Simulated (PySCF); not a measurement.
# IBr⁻: changing the method, part 3 of 3

PySCF 2.14.0; each run moves one setting of the base script, with the edits that it forces. The steps go on from the part before.

## Step 5: Tpssh (UKS)

Edit 3 changes functional: none (Hartree–Fock) → tpssh; SCF type: UHF → UKS; step after the SCF: tddft → analyze.

input.py reads:

```python
from pyscf import gto, dft

mol = gto.M(
    atom='I 0 0 0; Br 0 0 2.525',
    basis='sbkjc',
    ecp={'I': 'sbkjc', 'Br': 'sbkjc'},
    charge=-1,
    spin=1,
    verbose=4,
)
mf = dft.UKS(mol, xc='tpssh')
mf.kernel()
mf.mulliken_pop()
mf.dip_moment()
print('orbital energies (hartree):', [e[max(0, n-3):n+3].round(4) for e, n in zip(mf.mo_energy, mol.nelec)])
```

Run with:

```sh
OMP_NUM_THREADS=1 python input.py
```

Log:

```text
PySCF version 2.14.0

[INPUT] verbose = 4
[INPUT] num. atoms = 2
[INPUT] num. electrons = 15
[INPUT] charge = -1
[INPUT] spin (= nelec alpha-beta = 2S) = 1
[INPUT] symmetry False subgroup None
[INPUT] Mole.unit = angstrom
[INPUT] Symbol           X                Y                Z      unit          X                Y                Z       unit  Magmom
[INPUT]  1 I      0.000000000000   0.000000000000   0.000000000000 AA    0.000000000000   0.000000000000   0.000000000000 Bohr   0.0
[INPUT]  2 Br     0.000000000000   0.000000000000   2.525000000000 AA    0.000000000000   0.000000000000   4.771558464527 Bohr   0.0

nuclear repulsion = 10.2691815188436
number of shells = 8
number of NR pGTOs = 40
number of NR cGTOs = 16
basis = sbkjc
ecp = {'I': 'sbkjc', 'Br': 'sbkjc'}

******** <class 'pyscf.dft.uks.UKS'> ********
method = UKS
initial guess = minao
damping factor = 0
level_shift factor = 0
DIIS = <class 'pyscf.scf.diis.CDIIS'>
diis_start_cycle = 1
diis_space = 8
diis_damp = 0
SCF conv_tol = 1e-09
SCF conv_tol_grad = None
SCF max_cycles = 50
direct_scf = True
direct_scf_tol = 1e-13
number electrons alpha = 8  beta = 7
XC library pyscf.dft.libxc version 7.0.0
    S. Lehtola, C. Steigemann, M. J.T. Oliveira, and M. A.L. Marques.,  SoftwareX 7, 1–5 (2018)
XC functionals = tpssh
    V. N. Staroverov, G. E. Scuseria, J. Tao, and J. P. Perdew.,  J. Chem. Phys. 119, 12129 (2003)
radial grids:
    Treutler-Ahlrichs [JCP 102, 346 (1995); DOI:10.1063/1.469408] (M4) radial grids

becke partition: Becke, JCP 88, 2547 (1988); DOI:10.1063/1.454033
pruning grids: <function nwchem_prune>
grids dens level: 3
symmetrized grids: False
atomic radii adjust function: <function treutler_atomic_radii_adjust>
small_rho_cutoff = 0
Set gradient conv threshold to 3.16228e-05
tot grids = 42384
init E= -24.4257278342116
[... the frontier-level lines of each cycle are left out ...]

cycle= 1 E= -24.865972339761  delta_E= -0.44  |g|= 0.135  |ddm|= 2.73
cycle= 2 E= -24.8746055089628  delta_E= -0.00863  |g|= 0.0956  |ddm|= 0.831
cycle= 3 E= -24.8841132489161  delta_E= -0.00951  |g|= 0.013  |ddm|= 0.302
cycle= 4 E= -24.8843156272444  delta_E= -0.000202  |g|= 0.00158  |ddm|= 0.0342
cycle= 5 E= -24.8843192396469  delta_E= -3.61e-06  |g|= 0.000155  |ddm|= 0.00727
cycle= 6 E= -24.8843192781407  delta_E= -3.85e-08  |g|= 1.45e-05  |ddm|= 0.00088
cycle= 7 E= -24.8843192785275  delta_E= -3.87e-10  |g|= 1.52e-06  |ddm|= 6.38e-05
Extra cycle  E= -24.8843192785296  delta_E= -2.13e-12  |g|= 1.14e-06  |ddm|= 6.43e-06
converged SCF energy = -24.8843192785296  <S^2> = 0.75035481  2S+1 = 2.0003548
 ** Mulliken pop       alpha | beta **
pop of  0 I 5s        0.86197 | 0.85110
pop of  0 I 6s        0.12154 | 0.14991
pop of  0 I 5px       0.71238 | 0.70521
pop of  0 I 5py       0.71238 | 0.70521
pop of  0 I 5pz       0.73541 | 0.38333
pop of  0 I 6px       0.28847 | 0.29587
pop of  0 I 6py       0.28847 | 0.29587
pop of  0 I 6pz       0.33353 | 0.06499
pop of  1 Br 4s        0.88684 | 0.87516
pop of  1 Br 5s        0.06430 | 0.12346
pop of  1 Br 4px       0.72614 | 0.71959
pop of  1 Br 4py       0.72614 | 0.71959
pop of  1 Br 4pz       0.75255 | 0.43681
pop of  1 Br 5px       0.27301 | 0.27934
pop of  1 Br 5py       0.27301 | 0.27934
pop of  1 Br 5pz       0.24386 | 0.11524
In total             8.00000 | 7.00000
 ** Mulliken atomic charges   ( Nelec_alpha | Nelec_beta ) **
charge of  0I =     -0.50562  (     4.05415      3.45147 )
charge of  1Br =     -0.49438  (     3.94585      3.54853 )

WARN: System has nonzero charge -1; the dipole moment is origin-dependent.
Location of origin: [0. 0. 0.]

Dipole moment(X, Y, Z, Debye): -0.00000,  0.00000, -5.80617
orbital energies (hartree): [array([-0.0421, -0.0421,  0.0235,  0.369 ,  0.398 ,  0.398 ]), array([-0.1008, -0.0351, -0.0351,  0.0829,  0.3866,  0.4016])]
```

Run time: 3.7 s. Hardware: 1 thread of Arm Neoverse V1, shared host; peak memory 0.15 GiB.

Outcome: E(SCF) = -24.884319 Eh, 7 cycles, ⟨S²⟩ = 0.750.

## Step 6: Pw91 (UKS)

Edit 4 changes functional: none (Hartree–Fock) → pw91; SCF type: UHF → UKS; step after the SCF: tddft → analyze.

input.py reads:

```python
from pyscf import gto, dft

mol = gto.M(
    atom='I 0 0 0; Br 0 0 2.525',
    basis='sbkjc',
    ecp={'I': 'sbkjc', 'Br': 'sbkjc'},
    charge=-1,
    spin=1,
    verbose=4,
)
mf = dft.UKS(mol, xc='pw91')
mf.kernel()
mf.mulliken_pop()
mf.dip_moment()
print('orbital energies (hartree):', [e[max(0, n-3):n+3].round(4) for e, n in zip(mf.mo_energy, mol.nelec)])
```

Run with:

```sh
OMP_NUM_THREADS=1 python input.py
```

Log:

```text
PySCF version 2.14.0

[INPUT] verbose = 4
[INPUT] num. atoms = 2
[INPUT] num. electrons = 15
[INPUT] charge = -1
[INPUT] spin (= nelec alpha-beta = 2S) = 1
[INPUT] symmetry False subgroup None
[INPUT] Mole.unit = angstrom
[INPUT] Symbol           X                Y                Z      unit          X                Y                Z       unit  Magmom
[INPUT]  1 I      0.000000000000   0.000000000000   0.000000000000 AA    0.000000000000   0.000000000000   0.000000000000 Bohr   0.0
[INPUT]  2 Br     0.000000000000   0.000000000000   2.525000000000 AA    0.000000000000   0.000000000000   4.771558464527 Bohr   0.0

nuclear repulsion = 10.2691815188436
number of shells = 8
number of NR pGTOs = 40
number of NR cGTOs = 16
basis = sbkjc
ecp = {'I': 'sbkjc', 'Br': 'sbkjc'}

******** <class 'pyscf.dft.uks.UKS'> ********
method = UKS
initial guess = minao
damping factor = 0
level_shift factor = 0
DIIS = <class 'pyscf.scf.diis.CDIIS'>
diis_start_cycle = 1
diis_space = 8
diis_damp = 0
SCF conv_tol = 1e-09
SCF conv_tol_grad = None
SCF max_cycles = 50
direct_scf = True
direct_scf_tol = 1e-13
number electrons alpha = 8  beta = 7
XC library pyscf.dft.libxc version 7.0.0
    S. Lehtola, C. Steigemann, M. J.T. Oliveira, and M. A.L. Marques.,  SoftwareX 7, 1–5 (2018)
XC functionals = pw91
    J. P. Perdew. In P. Ziesche and H. Eschrig, editors, Proceedings of the 75. WE-Heraeus-Seminar and 21st Annual International Symposium on Electronic Structure of Solids, 11. Berlin, 1991. Akademie Verlag.
    J. P. Perdew, J. A. Chevary, S. H. Vosko, K. A. Jackson, M. R. Pederson, D. J. Singh, and C. Fiolhais.,  Phys. Rev. B 46, 6671 (1992)
    J. P. Perdew, J. A. Chevary, S. H. Vosko, K. A. Jackson, M. R. Pederson, D. J. Singh, and C. Fiolhais.,  Phys. Rev. B 48, 4978 (1993)
    J. P. Perdew. In P. Ziesche and H. Eschrig, editors, Proceedings of the 75. WE-Heraeus-Seminar and 21st Annual International Symposium on Electronic Structure of Solids, 11. Berlin, 1991. Akademie Verlag.
    J. P. Perdew, J. A. Chevary, S. H. Vosko, K. A. Jackson, M. R. Pederson, D. J. Singh, and C. Fiolhais.,  Phys. Rev. B 46, 6671 (1992)
    J. P. Perdew, J. A. Chevary, S. H. Vosko, K. A. Jackson, M. R. Pederson, D. J. Singh, and C. Fiolhais.,  Phys. Rev. B 48, 4978 (1993)
radial grids:
    Treutler-Ahlrichs [JCP 102, 346 (1995); DOI:10.1063/1.469408] (M4) radial grids

becke partition: Becke, JCP 88, 2547 (1988); DOI:10.1063/1.454033
pruning grids: <function nwchem_prune>
grids dens level: 3
symmetrized grids: False
atomic radii adjust function: <function treutler_atomic_radii_adjust>
small_rho_cutoff = 0
Set gradient conv threshold to 3.16228e-05
tot grids = 42384
init E= -24.4701119189002
[... the frontier-level lines of each cycle are left out ...]

cycle= 1 E= -24.8667188169474  delta_E= -0.397  |g|= 0.204  |ddm|=  2.9
cycle= 2 E= -24.8757195842849  delta_E= -0.009  |g|= 0.168  |ddm|= 1.25
cycle= 3 E= -24.9056237648984  delta_E= -0.0299  |g|= 0.0286  |ddm|= 0.565
cycle= 4 E= -24.9066396111959  delta_E= -0.00102  |g|= 0.00248  |ddm|= 0.069
cycle= 5 E= -24.9066472309963  delta_E= -7.62e-06  |g|= 0.00014  |ddm|= 0.0103
cycle= 6 E= -24.9066472630772  delta_E= -3.21e-08  |g|= 1.83e-05  |ddm|= 0.000574
cycle= 7 E= -24.9066472636193  delta_E= -5.42e-10  |g|= 1.64e-06  |ddm|= 7.04e-05
Extra cycle  E= -24.9066472636204  delta_E= -1.12e-12  |g|= 1.63e-06  |ddm|= 8.32e-06
converged SCF energy = -24.9066472636204  <S^2> = 0.75019133  2S+1 = 2.0001913
 ** Mulliken pop       alpha | beta **
pop of  0 I 5s        0.86479 | 0.85494
pop of  0 I 6s        0.11878 | 0.14705
pop of  0 I 5px       0.70789 | 0.70199
pop of  0 I 5py       0.70789 | 0.70199
pop of  0 I 5pz       0.73190 | 0.38927
pop of  0 I 6px       0.29294 | 0.29896
pop of  0 I 6py       0.29294 | 0.29896
pop of  0 I 6pz       0.33833 | 0.06202
pop of  1 Br 4s        0.89150 | 0.88137
pop of  1 Br 5s        0.05871 | 0.11775
pop of  1 Br 4px       0.72283 | 0.71673
pop of  1 Br 4py       0.72283 | 0.71673
pop of  1 Br 4pz       0.74831 | 0.43834
pop of  1 Br 5px       0.27634 | 0.28231
pop of  1 Br 5py       0.27634 | 0.28231
pop of  1 Br 5pz       0.24769 | 0.10927
In total             8.00000 | 7.00000
 ** Mulliken atomic charges   ( Nelec_alpha | Nelec_beta ) **
charge of  0I =     -0.51064  (     4.05545      3.45519 )
charge of  1Br =     -0.48936  (     3.94455      3.54481 )

WARN: System has nonzero charge -1; the dipole moment is origin-dependent.
Location of origin: [0. 0. 0.]

Dipole moment(X, Y, Z, Debye):  0.00000,  0.00000, -5.75526
orbital energies (hartree): [array([-0.0238, -0.0238,  0.0383,  0.3437,  0.3717,  0.3717]), array([-0.0806, -0.0173, -0.0173,  0.0662,  0.3607,  0.3753])]
```

Run time: 1.8 s. Hardware: 1 thread of Arm Neoverse V1, shared host.

Outcome: E(SCF) = -24.906647 Eh, 7 cycles, ⟨S²⟩ = 0.750.

## Step 7: Frequency run

Edit 5 changes step after the SCF: tddft → frequency.

input.py reads:

```python
from pyscf import gto, scf
from pyscf.hessian import thermo

mol = gto.M(
    atom='I 0 0 0; Br 0 0 2.525',
    basis='sbkjc',
    ecp={'I': 'sbkjc', 'Br': 'sbkjc'},
    charge=-1,
    spin=1,
    verbose=4,
)
mf = scf.UHF(mol)
mf.kernel()
hess = mf.Hessian().kernel()
print('wavenumber (cm^-1) =', thermo.harmonic_analysis(mol, hess)['freq_wavenumber'].round(1))
mf.dip_moment()
print('orbital energies (hartree):', [e[max(0, n-3):n+3].round(4) for e, n in zip(mf.mo_energy, mol.nelec)])
```

Run with:

```sh
OMP_NUM_THREADS=1 python input.py
```

Log:

```text
PySCF version 2.14.0

[INPUT] verbose = 4
[INPUT] num. atoms = 2
[INPUT] num. electrons = 15
[INPUT] charge = -1
[INPUT] spin (= nelec alpha-beta = 2S) = 1
[INPUT] symmetry False subgroup None
[INPUT] Mole.unit = angstrom
[INPUT] Symbol           X                Y                Z      unit          X                Y                Z       unit  Magmom
[INPUT]  1 I      0.000000000000   0.000000000000   0.000000000000 AA    0.000000000000   0.000000000000   0.000000000000 Bohr   0.0
[INPUT]  2 Br     0.000000000000   0.000000000000   2.525000000000 AA    0.000000000000   0.000000000000   4.771558464527 Bohr   0.0

nuclear repulsion = 10.2691815188436
number of shells = 8
number of NR pGTOs = 40
number of NR cGTOs = 16
basis = sbkjc
ecp = {'I': 'sbkjc', 'Br': 'sbkjc'}

******** <class 'pyscf.scf.uhf.UHF'> ********
method = UHF
initial guess = minao
damping factor = 0
level_shift factor = 0
DIIS = <class 'pyscf.scf.diis.CDIIS'>
diis_start_cycle = 1
diis_space = 8
diis_damp = 0
SCF conv_tol = 1e-09
SCF conv_tol_grad = None
SCF max_cycles = 50
direct_scf = True
direct_scf_tol = 1e-13
number electrons alpha = 8  beta = 7
Set gradient conv threshold to 3.16228e-05
init E= -23.7305410114705
[... the frontier-level lines of each cycle are left out ...]

cycle= 1 E= -24.3882231005224  delta_E= -0.658  |g|= 0.0931  |ddm|= 2.33
cycle= 2 E= -24.3967074966484  delta_E= -0.00848  |g|= 0.0149  |ddm|= 0.243
cycle= 3 E= -24.3970266644672  delta_E= -0.000319  |g|= 0.00443  |ddm|= 0.0894
cycle= 4 E= -24.3970659831789  delta_E= -3.93e-05  |g|= 0.00168  |ddm|= 0.0258
cycle= 5 E= -24.3970734654047  delta_E= -7.48e-06  |g|= 0.000428  |ddm|= 0.0134
cycle= 6 E= -24.3970738894087  delta_E= -4.24e-07  |g|= 8.91e-05  |ddm|= 0.00274
cycle= 7 E= -24.3970739105727  delta_E= -2.12e-08  |g|= 3.01e-05  |ddm|= 0.000424
cycle= 8 E= -24.3970739136412  delta_E= -3.07e-09  |g|= 8.42e-06  |ddm|= 0.000188
cycle= 9 E= -24.397073913926  delta_E= -2.85e-10  |g|= 2.9e-06  |ddm|= 4.6e-05
Extra cycle  E= -24.3970739139461  delta_E= -2.01e-11  |g|= 1.71e-06  |ddm|= 7.69e-06
converged SCF energy = -24.3970739139461  <S^2> = 0.7521666  2S+1 = 2.0021654
wavenumber (cm^-1) = [336.6]

WARN: System has nonzero charge -1; the dipole moment is origin-dependent.
Location of origin: [0. 0. 0.]

Dipole moment(X, Y, Z, Debye):  0.00000, -0.00000, -6.04875
orbital energies (hartree): [array([-0.1612, -0.1612, -0.0826,  0.4902,  0.5229,  0.5229]), array([-0.2205, -0.1438, -0.1438,  0.2132,  0.5288,  0.5288])]
```

Wall time 2.4 s (1 thread of Arm Neoverse V1, shared host).

This run: E(SCF) = -24.397074 Eh (no change), 9 cycles, ⟨S²⟩ = 0.752, wavenumbers 337 cm⁻¹.

The bond length is a typed value, not an optimised one, so the wavenumber is not that of the minimum.

## Step 8: MP2

Edit 6 changes step after the SCF: tddft → mp2.

input.py reads:

```python
from pyscf import gto, scf, mp

mol = gto.M(
    atom='I 0 0 0; Br 0 0 2.525',
    basis='sbkjc',
    ecp={'I': 'sbkjc', 'Br': 'sbkjc'},
    charge=-1,
    spin=1,
    verbose=4,
)
mf = scf.UHF(mol)
mf.kernel()
mp.MP2(mf).kernel()
mf.dip_moment()
print('orbital energies (hartree):', [e[max(0, n-3):n+3].round(4) for e, n in zip(mf.mo_energy, mol.nelec)])
```

Run with:

```sh
OMP_NUM_THREADS=1 python input.py
```

Log:

```text
PySCF version 2.14.0

[INPUT] verbose = 4
[INPUT] num. atoms = 2
[INPUT] num. electrons = 15
[INPUT] charge = -1
[INPUT] spin (= nelec alpha-beta = 2S) = 1
[INPUT] symmetry False subgroup None
[INPUT] Mole.unit = angstrom
[INPUT] Symbol           X                Y                Z      unit          X                Y                Z       unit  Magmom
[INPUT]  1 I      0.000000000000   0.000000000000   0.000000000000 AA    0.000000000000   0.000000000000   0.000000000000 Bohr   0.0
[INPUT]  2 Br     0.000000000000   0.000000000000   2.525000000000 AA    0.000000000000   0.000000000000   4.771558464527 Bohr   0.0

nuclear repulsion = 10.2691815188436
number of shells = 8
number of NR pGTOs = 40
number of NR cGTOs = 16
basis = sbkjc
ecp = {'I': 'sbkjc', 'Br': 'sbkjc'}

******** <class 'pyscf.scf.uhf.UHF'> ********
method = UHF
initial guess = minao
damping factor = 0
level_shift factor = 0
DIIS = <class 'pyscf.scf.diis.CDIIS'>
diis_start_cycle = 1
diis_space = 8
diis_damp = 0
SCF conv_tol = 1e-09
SCF conv_tol_grad = None
SCF max_cycles = 50
direct_scf = True
direct_scf_tol = 1e-13
number electrons alpha = 8  beta = 7
Set gradient conv threshold to 3.16228e-05
init E= -23.7305410114705
[... the frontier-level lines of each cycle are left out ...]

cycle= 1 E= -24.3882231005224  delta_E= -0.658  |g|= 0.0931  |ddm|= 2.33
cycle= 2 E= -24.3967074966484  delta_E= -0.00848  |g|= 0.0149  |ddm|= 0.243
cycle= 3 E= -24.3970266644672  delta_E= -0.000319  |g|= 0.00443  |ddm|= 0.0894
cycle= 4 E= -24.3970659831789  delta_E= -3.93e-05  |g|= 0.00168  |ddm|= 0.0258
cycle= 5 E= -24.3970734654047  delta_E= -7.48e-06  |g|= 0.000428  |ddm|= 0.0134
cycle= 6 E= -24.3970738894087  delta_E= -4.24e-07  |g|= 8.91e-05  |ddm|= 0.00274
cycle= 7 E= -24.3970739105727  delta_E= -2.12e-08  |g|= 3.01e-05  |ddm|= 0.000424
cycle= 8 E= -24.3970739136412  delta_E= -3.07e-09  |g|= 8.42e-06  |ddm|= 0.000188
cycle= 9 E= -24.397073913926  delta_E= -2.85e-10  |g|= 2.9e-06  |ddm|= 4.6e-05
Extra cycle  E= -24.3970739139461  delta_E= -2.01e-11  |g|= 1.71e-06  |ddm|= 7.69e-06
converged SCF energy = -24.3970739139461  <S^2> = 0.7521666  2S+1 = 2.0021654

******** <class 'pyscf.mp.ump2.UMP2'> ********
nocc = (np.int64(8), np.int64(7)), nmo = (16, 16)
E(UMP2) = -24.433006128419  E_corr = -0.0359322144729628
E(SCS-UMP2) = -24.4326676928458  E_corr = -0.0355937788996753
E_corr(same-spin) = -0.00868255207832316
E_corr(oppo-spin) = -0.0272496623946396

WARN: System has nonzero charge -1; the dipole moment is origin-dependent.
Location of origin: [0. 0. 0.]

Dipole moment(X, Y, Z, Debye):  0.00000, -0.00000, -6.04875
orbital energies (hartree): [array([-0.1612, -0.1612, -0.0826,  0.4902,  0.5229,  0.5229]), array([-0.2205, -0.1438, -0.1438,  0.2132,  0.5288,  0.5288])]
```

Wall time 1 s (1 thread of Arm Neoverse V1, shared host).

Outcome: E(SCF) = -24.397074 Eh (no change), 9 cycles, E(MP2) − E(SCF) = -0.03593 Eh, ⟨S²⟩ = 0.752.

## Step 9: Side by side

This closing draws on all 3 parts.

| run | E(SCF) (hartree) | from base (eV) | cycles | gap, α spin (eV) | after the SCF |
| --- | --- | --- | --- | --- | --- |
| base | -24.397074 | 0 | 9 | 15.59 | lowest root found 2.84 eV |
| gradient | -24.397074 | 0.0000 | 9 | 15.59 | n/a |
| geometry optimisation | -24.397074 | 0.0000 | 9 | 15.59 | bond 3.176 Å, -1.336 eV |
| tpssh (UKS) | -24.884319 | not comparable | 7 | 9.40 | n/a |
| pw91 (UKS) | -24.906647 | not comparable | 7 | 8.31 | n/a |
| frequency run | -24.397074 | 0.0000 | 9 | 15.59 | highest mode 337 cm⁻¹ |
| MP2 | -24.397074 | 0.0000 | 9 | 15.59 | MP2 correlation -0.978 eV |

SCF columns refer to the geometry typed in the script.

Wall time on 1 thread of Arm Neoverse V1, shared host, start-up included: base 1.1 s; gradient 1.2 s; geometry optimisation 3.5 s; tpssh (UKS) 3.7 s; pw91 (UKS) 1.8 s; frequency run 2.4 s; MP2 1 s.

In words: The α-spin gap between the frontier levels is 8.3 eV with pw91 (0 % exact exchange) and 9.4 eV with tpssh (10 %). A lower total energy from another functional means nothing by itself. The dearest run is “tpssh (UKS)”, at 3.7 s against 1.1 s.
